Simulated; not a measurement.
# SrC2: single points about a listed cell, part 2 of 2

A set of self-consistent runs on SrC2 under moves of single atoms, random distortions, further strains and shifts, distortions that keep the symmetry, other functionals, to map its energy surface near the listed cell.

DFT PBEsol, scalar-relativistic, plane waves, PAW.

### 7 A change within the space group

The change: strain xx, yy, zz, yz, xz, xy = -2.0, -2.0, +4.0, +0.0, +0.0, +0.0 %; atoms moved by 0.03 Å root mean square, at most 0.04 Å.

The input, input.yaml:

```yaml
crystal:
  lattice:
    - [-2.0154515695, 2.0154515695, 3.51740659]
    - [2.0154515695, -2.0154515695, 3.51740659]
    - [2.0154515695, 2.0154515695, -3.51740659]
  atoms:
    - { symbol: Sr, position: [0.0, 0.0, 0.0] }
    - { symbol: C, position: [0.4174304384, 0.4174304384, 0.0] }
    - { symbol: C, position: [0.5825695616, 0.5825695616, 0.0] }
basis:
  ecutwfc: 420
kpoints:
  mp_grid: { grid: [10, 10, 10] }
hamiltonian:
  xc: pbesol
scf:
  occupations: { method: gaussian, width: 0.02 }
output:
  forces: true
  stress: true
  eigenvalues: true
```

The run is started by

```console
dft run input.yaml --threads 1 --pin off --max-ram 1331MiB --backend cpu --events-out ev --progress --plain --runs-dir out
```

Standard output, shortened:

```text
Warning: RAYON_NUM_THREADS=1 ignored (pool sized by the plan → 1); use --threads N
[...]
Pseudopotentials: kind: paw
Pseudopotential: Sr, paw, valence charge 10, recommended cutoff 420 eV (normal), Sr.paw
Pseudopotential: C, paw, valence charge 4, recommended cutoff 420 eV (normal), C.paw
Functional definition: PBEsol
[...]
Crystal: 3 atoms, lattice volume = 57.151 Å³
Basis set: ecut = 420 eV, 1159 PW (Γ), exchange–correlation on 64×64×64 points (8 copies of the dense FFT grid, shifted against one another)
Bands: 13, of which v1, the nominal top of the filled ones, is band 9 counted from 1 (8 counted from 0)
Symmetry: 16 space group operations
Space group: I4/mmm (ITA 139), of the structure as read, at distance tolerance 3.9e-5 Å
k-points: 102 of 1000
[...]
SCF iter   1: F=—  HF=-3984.791139 eV  |F-HF|=—  |Δ(HF+E_count)|=         —  Δρ=5.48e-3  dr2=1.98e-2  ethr=1.77e-3  ⟨swp⟩=7.9  Hψ=9987  notcnv=0
[...]
SCF iter   6: F=-3984.787600 eV  HF=-3984.787600 eV  |F-HF|=9.27e-9  |Δ(HF+E_count)|=   2.83e-6  Δρ=1.25e-5  dr2=8.59e-8  ethr=5.56e-10  ⟨swp⟩=5.0  Hψ=7239  notcnv=0
[...]
SCF converged after 6 iterations
Free energy (F): -3984.787600 eV
[...]
E sigma→0 (E₀):  -3984.787600 eV
Fermi energy:    5.572663 eV
[...]
--- Forces (eV/Å), atoms counted from 1 ---
  atom   1  Sr     0.00000000     0.00000000    -0.00000000
  atom   2  C      0.00000000     0.00000000   -10.33107225
  atom   3  C      0.00000000     0.00000000    10.33107225
[...]
--- Stress (GPa, compression-positive) ---
       -0.735678       0.000000      -0.000000
        0.000000      -0.735678      -0.000000
       -0.000000      -0.000000      26.354046
  P = ⅓ Tr σ = 8.2942 GPa (82.942 kbar)
--- Band table (eV; the first three rows and the last of 102) ---
  k-point 0: bands = ["-28.6458", "-10.6334", "-10.6334", "-10.5466", "-8.2844", "2.4294", "2.6496", "3.3126", "3.3126", "8.6134", "8.6134", "8.8682", "10.2401"]
[...]
```

It took 3.9 s on 1 thread of an Arm CPU, shared host; peak memory 0.35 GiB.

### 8 Another functional, on a distorted cell: r2SCAN

The change: strain xx, yy, zz, yz, xz, xy = +1.8, +1.8, +3.3, +0.0, +0.0, +0.0 %; atoms moved by 0.06 Å root mean square, at most 0.07 Å.

The input, input.yaml:

```yaml
crystal:
  lattice:
    - [-2.094960417, 2.094960417, 3.49592454]
    - [2.094960417, -2.094960417, 3.49592454]
    - [2.094960417, 2.094960417, -3.49592454]
  atoms:
    - { symbol: Sr, position: [0.0, 0.0, 0.0] }
    - { symbol: C, position: [0.4011391232, 0.4011391232, 0.0] }
    - { symbol: C, position: [0.5988608768, 0.5988608768, 0.0] }
basis:
  ecutwfc: 500
kpoints:
  mp_grid: { grid: [10, 10, 10] }
hamiltonian:
  xc: r2scan
scf:
  occupations: { method: gaussian, width: 0.02 }
output:
  forces: true
  stress: true
  eigenvalues: true
```

The run is started by

```console
dft run input.yaml --threads 1 --pin off --max-ram 1331MiB --backend cpu --events-out ev --progress --plain --runs-dir out
```

Standard output, shortened:

```text
Warning: RAYON_NUM_THREADS=1 ignored (pool sized by the plan → 1); use --threads N
[...]
[... 4 set-up lines as earlier in the session ...]
[...]
Crystal: 3 atoms, lattice volume = 61.372 Å³
Basis set: ecut = 500 eV, 1581 PW (Γ), exchange–correlation on 144×144×144 points (64 copies of the dense FFT grid, shifted against one another)
Bands: 13, of which v1, the nominal top of the filled ones, is band 9 counted from 1 (8 counted from 0)
[... 2 set-up lines as earlier in the session ...]
k-points: 102 of 1000
[...]
SCF iter   1: F=—  HF=-4058.301893 eV  |F-HF|=—  |Δ(HF+E_count)|=         —  Δρ=4.58e-3  dr2=1.07e-2  dr2_τ=1.71e-1  ethr=1.77e-3  ⟨swp⟩=7.8  Hψ=10155  notcnv=0
[...]
SCF iter   6: F=-4058.334954 eV  HF=-4058.334954 eV  |F-HF|=4.94e-9  |Δ(HF+E_count)|=   1.22e-7  Δρ=3.68e-6  dr2=9.09e-9  dr2_τ=1.12e-9  ethr=5.56e-10  ⟨swp⟩=6.9  Hψ=6802  notcnv=0
[...]
SCF converged after 6 iterations
Free energy (F): -4058.334954 eV
[...]
E sigma→0 (E₀):  -4058.334954 eV
Fermi energy:    4.823681 eV
[...]
--- Forces (eV/Å), atoms counted from 1 ---
  atom   1  Sr     0.00000000    -0.00000000     0.00000000
  atom   2  C      0.00000000     0.00000000     6.83140441
  atom   3  C      0.00000000     0.00000000    -6.83140441
[...]
--- Stress (GPa, compression-positive) ---
       -2.059703       0.000000       0.000000
        0.000000      -2.059703      -0.000000
        0.000000       0.000000     -26.960746
  P = ⅓ Tr σ = -10.3601 GPa (-103.601 kbar)
--- Band table (eV; the first three rows and the last of 102) ---
  k-point 0: bands = ["-30.5525", "-11.9110", "-11.9110", "-11.8174", "-8.4459", "0.7008", "1.9645", "3.5585", "3.5585", "7.4151", "7.4151", "9.0305", "9.6082"]
[...]
```

It took 13 s on 1 thread of an Arm CPU, shared host; peak memory 0.58 GiB.

### 9 A distortion that keeps the symmetry

The change: strain xx, yy, zz, yz, xz, xy = -1.3, -1.3, -2.8, +0.0, +0.0, +0.0 %; atoms moved by 0.15 Å root mean square, at most 0.18 Å.

The input, input.yaml:

```yaml
crystal:
  lattice:
    - [-2.0303041925, 2.0303041925, 3.28810685]
    - [2.0303041925, -2.0303041925, 3.28810685]
    - [2.0303041925, 2.0303041925, -3.28810685]
  atoms:
    - { symbol: Sr, position: [0.0, 0.0, 0.0] }
    - { symbol: C, position: [0.3848478081, 0.3848478081, 0.0] }
    - { symbol: C, position: [0.6151521919, 0.6151521919, 0.0] }
basis:
  ecutwfc: 420
kpoints:
  mp_grid: { grid: [10, 10, 10] }
hamiltonian:
  xc: pbesol
scf:
  occupations: { method: gaussian, width: 0.02 }
output:
  forces: true
  stress: true
  eigenvalues: true
```

The run is started by

```console
dft run input.yaml --threads 1 --pin off --max-ram 1331MiB --backend cpu --events-out ev --progress --plain --runs-dir out
```

Standard output, shortened:

```text
Warning: RAYON_NUM_THREADS=1 ignored (pool sized by the plan → 1); use --threads N
[...]
[... 4 set-up lines as earlier in the session ...]
[...]
Crystal: 3 atoms, lattice volume = 54.216 Å³
Basis set: ecut = 420 eV, 1047 PW (Γ), exchange–correlation on 60×60×60 points (8 copies of the dense FFT grid, shifted against one another)
Bands: 13, of which v1, the nominal top of the filled ones, is band 9 counted from 1 (8 counted from 0)
[... 1 set-up line as earlier in the session ...]
Space group: I4/mmm (ITA 139), of the structure as read, at distance tolerance 3.8e-5 Å
k-points: 102 of 1000
[...]
SCF iter   1: F=—  HF=-3983.672150 eV  |F-HF|=—  |Δ(HF+E_count)|=         —  Δρ=3.98e-3  dr2=8.30e-3  ethr=1.77e-3  ⟨swp⟩=8.2  Hψ=9837  notcnv=0
[...]
SCF iter   6: F=-3983.670611 eV  HF=-3983.670611 eV  |F-HF|=1.99e-9  |Δ(HF+E_count)|=   2.75e-9  Δρ=2.97e-6  dr2=5.17e-9  ethr=5.56e-10  ⟨swp⟩=7.1  Hψ=7159  notcnv=0
[...]
SCF converged after 6 iterations
Free energy (F): -3983.670611 eV
[...]
E sigma→0 (E₀):  -3983.670611 eV
Fermi energy:    5.499759 eV
[...]
--- Forces (eV/Å), atoms counted from 1 ---
  atom   1  Sr    -0.00000000     0.00000000     0.00000000
  atom   2  C      0.00000000     0.00000000     9.74152066
  atom   3  C      0.00000000     0.00000000    -9.74152066
[...]
--- Stress (GPa, compression-positive) ---
        0.542685       0.000000      -0.000000
        0.000000       0.542685      -0.000000
        0.000000       0.000000     -27.307504
  P = ⅓ Tr σ = -8.7407 GPa (-87.407 kbar)
--- Band table (eV; the first three rows and the last of 102) ---
  k-point 0: bands = ["-27.4171", "-9.4472", "-9.4458", "-9.4458", "-6.0487", "1.9322", "2.9708", "5.1720", "5.1720", "7.3306", "7.3306", "10.0092", "10.3613"]
[...]
```

Wall time 3.8 s (1 thread of an Arm CPU, shared host); peak memory 0.34 GiB.

### 10 Changed: dr2_threshold 1.0e-06, scf.algorithm direct_min

Edit input.yaml of step 9 so:

```diff
@@ -17,5 +17,7 @@
   occupations: { method: gaussian, width: 0.02 }
+  convergence: { dr2_threshold: 1.0e-06 }
+  algorithm: direct_min
 output:
   forces: true
+  eigenvalues: true
   stress: true
-  eigenvalues: true
```

The run is started by

```console
dft run input.yaml --threads 1 --pin off --max-ram 1331MiB --backend cpu --events-out ev --progress --plain --runs-dir out
```

Standard output, shortened:

```text
Warning: scf.convergence.dr2_threshold = 1e-6 eV is looser than this run's default, which is 1e-7 eV or tighter. The error in the forces grows as the threshold's square root, so leave the key out unless less accurate forces are enough
Warning: output.stress: scf.convergence.dr2_threshold = 1e-6 eV is looser than the 3e-10 eV advised for a printed stress (1e-10 eV for each atom of the cell: 3). What an SCF threshold leaves in a stress goes as its square root, and in the free energy as the threshold itself, and one [...]
Warning: RAYON_NUM_THREADS=1 ignored (pool sized by the plan → 1); use --threads N
[...]
[... 4 set-up lines as earlier in the session ...]
[...]
Crystal: 3 atoms, lattice volume = 54.216 Å³
Basis set: ecut = 420 eV, 1047 PW (Γ), exchange–correlation on 60×60×60 points (8 copies of the dense FFT grid, shifted against one another)
Bands: 13, of which v1, the nominal top of the filled ones, is band 9 counted from 1 (8 counted from 0)
[...]
the search or the solves at the SCF's close seem to have found levels that the self-consistency loop had missed (the run counts 2). By its estimate they hold under 1e-12 electrons; where the run keeps them, the occupations were computed again with them
[...]
SCF converged after 5 iterations
Stability not checked: this state was not tested for a lower state beside it, because a direct minimisation reached the state, and no test of it is asked (direct_minimisation; see scf.lower_state_search)
Free energy (F): -3983.670611 eV
[...]
E sigma→0 (E₀):  -3983.670611 eV
Fermi energy:    5.499812 eV
[...]
--- Forces (eV/Å), atoms counted from 1 ---
  atom   1  Sr     0.00000000     0.00000000     0.00000000
  atom   2  C      0.00000000     0.00000000     9.74146405
  atom   3  C     -0.00000000     0.00000000    -9.74146405
[...]
--- Stress (GPa, compression-positive) ---
        0.542654       0.000000       0.000000
        0.000000       0.542654       0.000000
        0.000000       0.000000     -27.307437
  P = ⅓ Tr σ = -8.7407 GPa (-87.407 kbar)
--- Band table (eV; the first three rows and the last of 102) ---
  k-point 0: bands = ["-27.4172", "-9.4473", "-9.4459", "-9.4459", "-6.0487", "1.9323", "2.9708", "5.1720", "5.1720", "7.3306", "7.3306", "10.0092", "10.3613"]
[...]
```

Wall time 8.6 s (1 thread of an Arm CPU, shared host); peak memory 0.4 GiB.

| run | ending | energy change | pressure (GPa) | gap (eV) | force (eV/Å) | cycles | time |
| --- | --- | --- | --- | --- | --- | --- | --- |
| step 9 | converged | 0 | -8.7 | 0.31 | 9.74 | 6 | 3.8 s |
| variant | converged | 0.0 meV/atom | -8.7 | 0.31 | 9.74 | 5 | 8.6 s |

With the changed convergence setting and solver the energy agrees within 0.5 meV/atom. Cost: 5 SCF cycles against 6, 8.6 s against 3.8 s.

### 11 Summary of results

What follows sums up all 2 parts.

```
step                                             case  energy (meV/atom)  pressure (GPa)  largest force (eV/Å)  gap on the mesh (eV)
   2                                   one atom moved               +0.0             5.1                  6.62                  1.81
   3           random moves and strain, cell strained             +911.0            25.9                 32.18                  2.28
   4              functional and cell changed: r2SCAN                n/a            22.8                 35.96                  3.00
   7                  a change within the space group              +96.0             8.3                 10.33                  1.81
   8  another functional, on a distorted cell: r2SCAN                n/a           -10.4                  6.83                  1.73
   9             a distortion that keeps the symmetry             +468.3            -8.7                  9.74                  0.31
```

Energies are counted from step 2, with the smearing taken to zero. Other atoms or functionals have another zero of energy (n/a). 

In words: Among the distorted cells of the listed formula and level the largest force, 32.18 eV/Å, comes in step 3, shared by 2 atoms. Among the distorted cells of the listed formula and level the gap runs from 0.31 eV to 2.28 eV. Where forces pass 15 eV/Å atoms stand far too close, the PAW spheres overlap strongly and those numbers are rough.

These are semilocal Kohn-Sham gaps, which aren't the measured quantity. Such gaps usually fall short of the measured ones.
